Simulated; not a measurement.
# BIr: further runs on a relaxed guess

Aim: for this structure of BIr, compute bands, density of states and charges.

Program: an electronic-structure code. Level of theory: DFT PBE+D3(BJ), scalar-relativistic, plane waves, PAW. These are calculated values, not measurements.

## 1. The structure to begin with

Symmetry: P4/nmm, No. 129, tetragonal system. Conventional cell: a = 3.908 Å, b = 3.908 Å, c = 39.147 Å, α = 90.00°, β = 90.00°, γ = 90.00°. B (site symmetry 4mm) is surrounded by 4 Ir at 2.07 Å. B (site symmetry 4mm) has 4 Ir at 2.08 Å in its first shell of neighbours. Ir (site symmetry 2mm) has 4 B at 2.07 to 2.08 Å in its first shell of neighbours.

As a file:

```cif
data_structure
_symmetry_space_group_name_H-M 'P 1'
_symmetry_Int_Tables_number 1
_cell_length_a 3.9079
_cell_length_b 3.9079
_cell_length_c 39.1472
_cell_angle_alpha 90.000
_cell_angle_beta 90.000
_cell_angle_gamma 90.000
_cell_volume 597.84
loop_
_atom_site_label
_atom_site_type_symbol
_atom_site_fract_x
_atom_site_fract_y
_atom_site_fract_z
_atom_site_occupancy
B1 B 0.00000 0.50000 0.25588 1
B2 B 0.50000 0.00000 0.22023 1
B3 B 0.00000 0.50000 0.34175 1
B4 B 0.50000 0.00000 0.30610 1
Ir1 Ir 0.00000 0.00000 0.23849 1
Ir2 Ir 0.50000 0.50000 0.23849 1
Ir3 Ir 0.00000 0.00000 0.32349 1
Ir4 Ir 0.50000 0.50000 0.32349 1
```

It is the end of an earlier relaxation with the same method, from a generated guess; it needn't be the stable form of this composition. At a tolerance of 0.05 Å it has layer group p4/nmm (No. 64); it has 1.91 Å²/atom, an uncorrected energy of +0.39 eV/atom over the elements.

Only a and b are periodic; c spans vacuum, so the box's volume, pressure and space group aren't properties of the sheet.

## 2. Static run: bands, density of states and charges

The input, input.yaml:

```yaml
crystal:
  lattice:
    - [3.9078927164, 0.0, 0.0]
    - [0.0, 3.9078927164, 0.0]
    - [0.0, 0.0, 39.1472352]
  atoms:
    - { symbol: B, position: [0.0, 0.5, 0.2558824068] }
    - { symbol: B, position: [0.5, 0.0, 0.2202285957] }
    - { symbol: B, position: [0.0, 0.5, 0.3417523434] }
    - { symbol: B, position: [0.5, 0.0, 0.3060985323] }
    - { symbol: Ir, position: [0.0, 0.0, 0.2384863006] }
    - { symbol: Ir, position: [0.5, 0.5, 0.2384863006] }
    - { symbol: Ir, position: [0.0, 0.0, 0.3234946385] }
    - { symbol: Ir, position: [0.5, 0.5, 0.3234946385] }
  periodic: [true, true, false]
basis:
  ecutwfc: 420
kpoints:
  mp_grid: { grid: [10, 10, 1] }
  band_path:
    path: [[0.0, 0.0, 0.0], [0.0, 0.5, 0.0], [0.5, 0.5, 0.0], [0.0, 0.0, 0.0]]
    npoints: 14
hamiltonian:
  xc: pbe
  dispersion: d3bj
scf:
  occupations: { method: gaussian, width: 0.1 }
  n_extra_bands: 20
output:
  forces: true
  stress: true
  eigenvalues: true
  populations: true
  dos: { projected: true, de: 0.02, nscf_kmesh: { grid: [12, 12, 1] } }
  bader: true
  write_density: true
  write_potential: true
  elf: true
  volumetric_format: npy
```

The run is started by

```
$ dft run input.yaml --threads 1 --pin off --max-ram 2560MiB --backend cpu --events-out ev --progress --plain --runs-dir out
```

The log of the run:

```text
Warning: RAYON_NUM_THREADS=1 ignored (pool sized by the plan → 1); use --threads N
scf.n_extra_bands = 20 over 40 filled bands (N_el = 80.0): the run solves 60 bands
Engine: dft, x86_64-unknown-linux-gnu
Pseudopotentials: kind: paw
Pseudopotential: B, paw, valence charge 3, recommended cutoff 420 eV (normal), B.paw
Pseudopotential: Ir, paw, valence charge 17, recommended cutoff 420 eV (normal), Ir.paw
Functional definition: PBE
  parameter kappa = 0.804
  parameter beta = 0.06672455060314922
  exchange = pbe_x(kappa = kappa, mu = beta*pi^2/3)
  correlation = pbe_c(beta = beta)
Crystal: 8 atoms, lattice volume = 597.842 Å³
Basis set: ecut = 420 eV, 11787 PW (Γ), exchange–correlation on 54×54×540 points (8 copies of the dense FFT grid, shifted against one another)
Bands: 60, of which v1, the nominal top of the filled ones, is band 40 counted from 1 (39 counted from 0)
Symmetry: 16 space group operations
Space group: P4/nmm (ITA 129), of the structure as read, at distance tolerance 8.4e-5 Å
k-points: 21 of 100
Non-local potential: B, projectors of the file, l = 0: 2, l = 1: 2, l = 2: 1
Non-local potential: Ir, projectors of the file, l = 0: 3, l = 1: 2, l = 2: 2, l = 3: 1
PAW form: soft (Blöchl's): semilocal exchange-correlation on the pseudo side does not see the compensation charge
PAW one-centre angular grid: B, 110 points (default); XC on 64 Gauss nodes
PAW one-centre angular grid: Ir, 590 points (default); XC on 64 Gauss nodes
Initial density: superposition of atomic densities (neutral atoms: chi_scale 0, normalization atom), corrected by the library's trained network
Initial wavefunctions: pseudopotential atomic-orbital guess
Functional: x = pbe(κ = 0.804, μ = 0.2195149727645171), c = pbe(β = 0.06672455060314922)
SCF iter   1: F=—  HF=-48365.551640 eV  |F-HF|=—  |Δ(HF+E_count)|=         —  Δρ=3.96e-3  dr2=1.04e-1  ethr=1.77e-3  ⟨swp⟩=11.6  Hψ=8768  notcnv=0  defer=86
preconditioner: auto → LDOS  [insulator: Δε(μ)=0.133 eV  Ē_g=9.538 eV  σ=0.100 eV  W_gap=0.64  n_scr=76 (ndim 8)  ℏωp=10.5 eV  f_vac=0.792  D(μ)=1.80/eV (n_scr^D=8)  ε∞_Penn≈2.2  β→1.0]
SCF iter   2: F=—  HF=-48365.581051 eV  |F-HF|=—  |Δ(HF+E_count)|=   2.94e-2  Δρ=3.78e-3  dr2=2.10e-1  ethr=1.30e-4  ⟨swp⟩=3.4  Hψ=2940  notcnv=0  defer=275
SCF iter   3: F=—  HF=-48365.546576 eV  |F-HF|=—  |Δ(HF+E_count)|=   3.45e-2  Δρ=1.01e-3  dr2=2.01e-2  ethr=1.30e-4  ⟨swp⟩=2.7  Hψ=1902  notcnv=0  defer=275
SCF iter   4: F=—  HF=-48365.543324 eV  |F-HF|=—  |Δ(HF+E_count)|=   3.25e-3  Δρ=2.93e-4  dr2=7.73e-4  ethr=2.51e-5  ⟨swp⟩=3.7  Hψ=2263  notcnv=0  defer=262
SCF iter   5: F=—  HF=-48365.543171 eV  |F-HF|=—  |Δ(HF+E_count)|=   1.52e-4  Δρ=3.90e-5  dr2=6.54e-6  ethr=9.66e-7  ⟨swp⟩=3.6  Hψ=2386  notcnv=0  defer=262
SCF iter   6: F=—  HF=-48365.543532 eV  |F-HF|=—  |Δ(HF+E_count)|=   3.61e-4  Δρ=1.12e-5  dr2=5.82e-7  ethr=8.18e-9  ⟨swp⟩=3.5  Hψ=2602  notcnv=0  defer=242
SCF iter   7: F=-48365.543534 eV  HF=-48365.543534 eV  |F-HF|=1.89e-7  |Δ(HF+E_count)|=   1.95e-6  Δρ=2.45e-6  dr2=3.39e-8  ethr=1.25e-10  ⟨swp⟩=38.8  Hψ=17979  notcnv=0
SCF 1 converged in 7 iterations: F = -48365.543534 eV  dr2 = 3.39e-8
NSCF: frozen V_eff on 43 k-points
NSCF: frozen V_eff on 28 k-points
WARN: The output density's exchange-correlation potential varies sharply where the density is thin. Do not read a vacuum level from v_tot or v_xc, or from such a field of the output density. On a cell that repeats whose density bears no net charge and no dipole along the vacuum's axis use v_es (v_loc + v_h of the components); under efield.dipole_correction with no amplitude use v_es + v_field, which holds any external_charges[].barrier, or the levels of the report's work_function block, which leave it out; under a non-zero efield.amplitude the vacuum is tilted and has no level; on a cell that repeats and bears such a dipole with no correction it is tilted too, and efield.dipole_correction with no amplitude gives each side of its ramp a level where efield: is served; in a cell that repeats whose density bears a net charge (total_charge, or a fill off its count) it is curved and has none; of a slab under crystal.periodic whose density bears no net charge use v_es, which has a level on each side, short of where the two are joined; of another it falls or rises all the way out and has none; of a slab beside external_charges read slab_vacuum_level instead, which it has where they leave it neutral. The grid or the basis barely resolves most such structure, and the values can differ between equally converged runs; as a rule a tighter scf.convergence.dr2_threshold does not remove it. Where the density itself ripples (under the LDA too) a higher basis.ecutwfc lessens it. The files hold the spikes' plane waves up to the density's cutoff. Files: v_tot_of_output_density and the like, and their columns of v_z.tsv (output.write_potential); v_xc_of_output_density and the like, and their columns of v_comp_z.tsv (output.write_potential_components). Measured: with its Gaussian average of σ = 0.25 Å subtracted twice, the exchange-correlation potential is over 0.1 eV at 10 of the grid points where the equally averaged density (valence and model cores) is under 1e-3 e/Å³, and 0.151 eV at the most among them, at an averaged density of 2.8e-9 e/Å³. The input density's (outcome.potential() and, of a run that writes arrays, v_tot and v_xc) is over 0.1 eV, so measured, at 162 points of its own thin density, 0.137 eV at the most. See output.write_potential in the manual, Limitations
SCF converged after 7 iterations
Free energy (F): -48365.543534 eV
Harris-Foulkes:  -48365.543534 eV  (|F-HF|=1.89e-7)
Internal energy: -48365.534038 eV  (E = F + TS)
E sigma→0 (E₀):  -48365.538786 eV
Entropy (-TS):   -0.009496 eV (-1.187 meV/atom)
Fermi energy:    -5.161165 eV
--- Per-component energies (eV) ---
  E_band       = -2545.007546
  E_kinetic    = 2674.526919
  E_local      = -301729.954334  (includes V_loc(G=0)·N_el)
  E_nonlocal   = 342.211207
  E_hartree    = 149227.112260
  E_xc         = -1195.266567
  E_vxc        = -1345.731400  (∫ρ·V_xc dr)
  E_paw        = -37209.257766  (= ΣΔE_a)
  E_vpaw       = -940.265577  (= ΣTr[D̂ρ^β])
  E_aug_tail   = 0.000257  (compensation charges beyond the density's cutoff)
  E_ewald      = 139527.230431
  E_disp       = -2.136445  (pairwise vdW)
  E_smearing   = -0.009496  (= −TS)
  E_closure    = -0.000000  (closes the sum)
  Σ components = -48365.543534   (vs F -48365.543534, Δ=0.00e0)
--- Forces (eV/Å), atoms counted from 1 ---
  atom   1  B      0.00000000     0.00000000     0.00014805
  atom   2  B     -0.00000000     0.00000000     0.00058494
  atom   3  B     -0.00000000     0.00000000    -0.00058494
  atom   4  B      0.00000000     0.00000000    -0.00014805
  atom   5  Ir     0.00000000    -0.00000000    -0.00013083
  atom   6  Ir     0.00000000     0.00000000    -0.00013083
  atom   7  Ir     0.00000000     0.00000000     0.00013083
  atom   8  Ir     0.00000000    -0.00000000     0.00013083
  max |Σ_I F_I| component: 4.17e-17 eV/Å
--- 2D stress c σ (N/m, compression-positive) ---
       -0.001576      -0.000000      -0.000000
       -0.000000      -0.001576      -0.000000
        0.000000       0.000000       0.000000
  P = ½ c Tr σ = -0.0016 N/m
--- Band table (eV; the first three rows and the last of 21) ---
  k-point 0: bands = ["-97.4829", "-97.4825", "-97.4461", "-97.4457", "-54.7703", "-54.7703", "-54.7683", "-54.7683", "-54.4358", "-54.4358", "-54.4345", "-54.4345", "-54.0453", "-54.0243", "-53.9706", "-53.9522", "-16.7425", "-16.1291", "-14.6736", "-14.5323", "-11.0344", "-10.9557", "-10.5977", "-10.3477", "-10.3477", "-9.6217", "-9.6217", "-8.5882", "-8.5446", "-7.8577", "-7.8577", "-7.8318", "-7.8318", "-6.9368", "-6.0586", "-6.0377", "-5.5578", "-5.4265", "-4.7710", "-4.7710", "-4.2293", "-4.2293", "-3.8712", "-3.8618", "-3.2702", "-1.6079 (-1.6079°)", "-0.3176 (-0.3188°)", "-0.3146 (-0.3157°)", "-0.2194 (-0.2194°)", "-0.2194 (-0.2194°)", "0.2843", "0.2843", "0.3343", "0.3427", "1.1286", "1.1731", "1.2029", "2.1968", "2.3031", "2.3590"]
  k-point 1: bands = ["-97.4820", "-97.4816", "-97.4470", "-97.4466", "-54.7627", "-54.7622", "-54.7607", "-54.7603", "-54.4446", "-54.4441", "-54.4433", "-54.4428", "-54.0435", "-54.0226", "-53.9725", "-53.9540", "-16.6168", "-15.9989", "-14.5854", "-14.4418", "-10.9955", "-10.9374", "-10.5603", "-10.4231", "-10.2346", "-9.6600", "-9.5375", "-8.6940", "-8.6276", "-7.9935", "-7.9863", "-7.9628", "-7.6590", "-6.9733", "-6.2961", "-6.2833", "-5.6237", "-5.4711", "-5.2315", "-5.0254", "-4.9684", "-4.6650", "-3.3740", "-3.1914", "-3.0268", "-1.6021 (-1.6020°)", "-0.2258 (-0.2268°)", "-0.2181 (-0.2193°)", "-0.2164 (-0.2164°)", "-0.1648 (-0.1650°)", "0.2631", "0.2997", "0.4322", "0.4409", "1.2689", "1.2924", "1.5106", "2.3144", "2.3872", "2.5961"]
  k-point 2: bands = ["-97.4794", "-97.4790", "-97.4496", "-97.4492", "-54.7405", "-54.7389", "-54.7386", "-54.7370", "-54.4699", "-54.4685", "-54.4682", "-54.4668", "-54.0382", "-54.0175", "-53.9778", "-53.9592", "-16.2488", "-15.6187", "-14.3438", "-14.1892", "-10.8730", "-10.8504", "-10.6102", "-10.4547", "-9.9337", "-9.7709", "-9.2978", "-8.9627", "-8.8894", "-8.3336", "-8.3189", "-8.1417", "-7.7237", "-7.1009", "-6.9427", "-6.9003", "-6.2401", "-5.9145", "-5.9108", "-5.7525", "-5.2374", "-4.5070", "-2.9898", "-2.6079", "-2.0563", "-1.6304", "-0.2229 (-0.2228°)", "-0.0235 (-0.0235°)", "0.0414 (0.0408°)", "0.0585 (0.0575°)", "0.1361 (0.1354°)", "0.3309 (0.3309°)", "0.7226", "0.7327", "1.5271", "1.5463", "1.8150", "2.5829", "2.5985", "2.8157"]
  k-point 20: bands = ["-97.4645", "-97.4645", "-97.4640", "-97.4640", "-54.8219", "-54.8219", "-54.8062", "-54.8062", "-54.4042", "-54.4042", "-54.3899", "-54.3899", "-54.0083", "-54.0083", "-53.9887", "-53.9887", "-12.9277", "-12.9277", "-12.5600", "-12.5600", "-12.5596", "-12.5596", "-12.1126", "-12.1126", "-10.0418", "-10.0418", "-10.0247", "-10.0247", "-8.8891", "-8.8891", "-8.5362", "-8.5362", "-8.0603", "-8.0603", "-6.2547", "-6.2547", "-6.0786", "-6.0786", "-5.8384", "-5.8384", "-3.6532", "-3.6532", "-3.4098", "-3.4098", "-3.1089", "-3.1089", "-3.0032", "-3.0032", "-2.2957", "-2.2957", "-0.2969", "-0.2969", "3.2916 (3.2916°)", "3.2916 (3.2916°)", "4.2960 (4.2959°)", "4.2960 (4.2959°)", "4.3592", "4.3592", "4.6733", "4.6733"]
  ° read free of the cell's end (the report's vacuum.weakly_bound_levels)
--- Löwdin populations: 8 sites ---
  site symbol       q [e]
     0      B      3.6032
     1      B      3.5495
     2      B      3.5495
     3      B      3.6032
     4     Ir     16.3258
     5     Ir     16.3258
     6     Ir     16.3258
     7     Ir     16.3258
  spilling = 0.004893 (of n_electrons = 80.000000)
--- Bader charges: 8 sites ---
  site symbol  charge [e]  shift [e]
     0      B      0.2772     0.0084
     1      B      0.2436     0.0074
     2      B      0.2437     0.0074
     3      B      0.2772     0.0084
     4     Ir     -0.2604     0.0079
     5     Ir     -0.2605     0.0079
     6     Ir     -0.2604     0.0079
     7     Ir     -0.2605     0.0079
  estimated error of the sums over rays = 3.4e-4 e
```

Run time: 9.4 min. Hardware: 1 thread of Intel Xeon at 2.50GHz (Skylake/Cascade Lake), shared host; peak memory 1.3 GiB.

Per atom:

```
atom  Löwdin electrons  Bader charge (e)  Bader volume (Å³)
  B1              3.60             +0.28                7.9
  B2              3.55             +0.24               11.6
  B3              3.55             +0.24               11.6
  B4              3.60             +0.28                7.9
 Ir5             16.33             -0.26               21.2
 Ir6             16.33             -0.26               21.2
 Ir7             16.33             -0.26               21.2
 Ir8             16.33             -0.26               21.2
```

The Löwdin counts miss 0.39 of the 80 electrons, which the atomic orbitals do not span, so they are no charges.

From bands.tsv, the levels nearest the Fermi level at the path's corners, in eV from the Fermi level:

```
point  band 37  band 38  band 39  band 40  band 41  band 42  band 43  band 44
    Γ    -0.40    -0.27     0.39     0.39     0.93     0.93     1.29     1.30
    X    -2.68    -2.68    -1.20    -1.20     1.57     1.57     2.60     2.60
    M    -0.92    -0.92    -0.68    -0.68     1.51     1.51     1.75     1.75
    Γ    -0.40    -0.27     0.39     0.39     0.93     0.93     1.29     1.30
```

States per cell in windows of 1 eV, from dos.tsv and pdos.tsv (zero at the Fermi level):

| from | to | total | B 2s | B 2p | Ir 5d |
| --- | --- | --- | --- | --- | --- |
| -8 | -7 | 1.23 | 0.43 | 0.19 | 0.50 |
| -7 | -6 | 2.62 | 0.39 | 0.66 | 1.43 |
| -6 | -5 | 6.09 | 0.21 | 1.68 | 3.97 |
| -5 | -4 | 7.91 | 0.15 | 2.16 | 5.38 |
| -4 | -3 | 6.20 | 0.28 | 1.65 | 4.00 |
| -3 | -2 | 7.04 | 0.13 | 1.50 | 5.05 |
| -2 | -1 | 6.26 | 0.10 | 0.36 | 5.55 |
| -1 | 0 | 3.58 | 0.05 | 0.30 | 3.06 |
| 0 | 1 | 1.95 | 0.33 | 0.58 | 0.90 |
| 1 | 2 | 3.32 | 0.34 | 1.33 | 1.44 |
| 2 | 3 | 5.61 | 0.43 | 2.69 | 2.11 |
| 3 | 4 | 3.58 | 0.32 | 1.95 | 1.05 |
| 4 | 5 | 2.95 | 0.14 | 1.58 | 0.70 |
| 5 | 6 | 5.65 | 0.13 | 1.99 | 0.79 |

Below -8 eV lie 39 or so more states.

Density in a lattice plane of the grid's cell (edges 3.91 and 39.15 Å, at 0.000 of the third edge), which holds B and Ir.

Ten even steps from ' ' (0.00 e/Å³) to '@' (7.37 e/Å³):
```
            
            
            
            
            
            
            
            
            
            
            
            
..          
..          
@@--      --
            
            
            
            
            
```
Columns run along the first of these edges and rows up along the second, over one cell in 6 and 20 even steps from the bottom left corner. Atoms in the plane (fractional): B at (0.50, 0.22), B at (0.50, 0.31), Ir at (0.00, 0.24), Ir at (0.00, 0.32).

ELF in the same plane.

Ten even steps from ' ' (0.00) to '@' (0.70):
```
            
            
            
            
            
            
            
            
            
            
            
            
**==::..::==
**++@@  @@++
@@##--==--##
++**%%++%%**
            
            
            
            
```
Columns run along the first of these edges and rows up along the second, over one cell in 6 and 20 even steps from the bottom left corner. Atoms in the plane (fractional): B at (0.50, 0.22), B at (0.50, 0.31), Ir at (0.00, 0.24), Ir at (0.00, 0.32).

Both are smooth fields of the valence electrons: close to the nuclei they are not physical.

Outside the cores ELF peaks at 0.75 beside B, off the lines to its neighbours, 0.8 Å from B.

## 3. Results

```
                 quantity                         value
                      gap                  none (metal)
states at the Fermi level          1.38 per eV per cell
            Bader charges  B +0.24 to +0.28, Ir -0.26 e
```

In words: Bands cross the Fermi level: a metal at this level of theory. Of the projected weight within 0.25 eV of the Fermi level, the largest part is Ir 5d (59 %) and B 2p (22 %). Bader charges reach 0.3 e, so charge transfer in this metal is small. These runs have no spin-orbit coupling; with Ir it would split and shift bands.
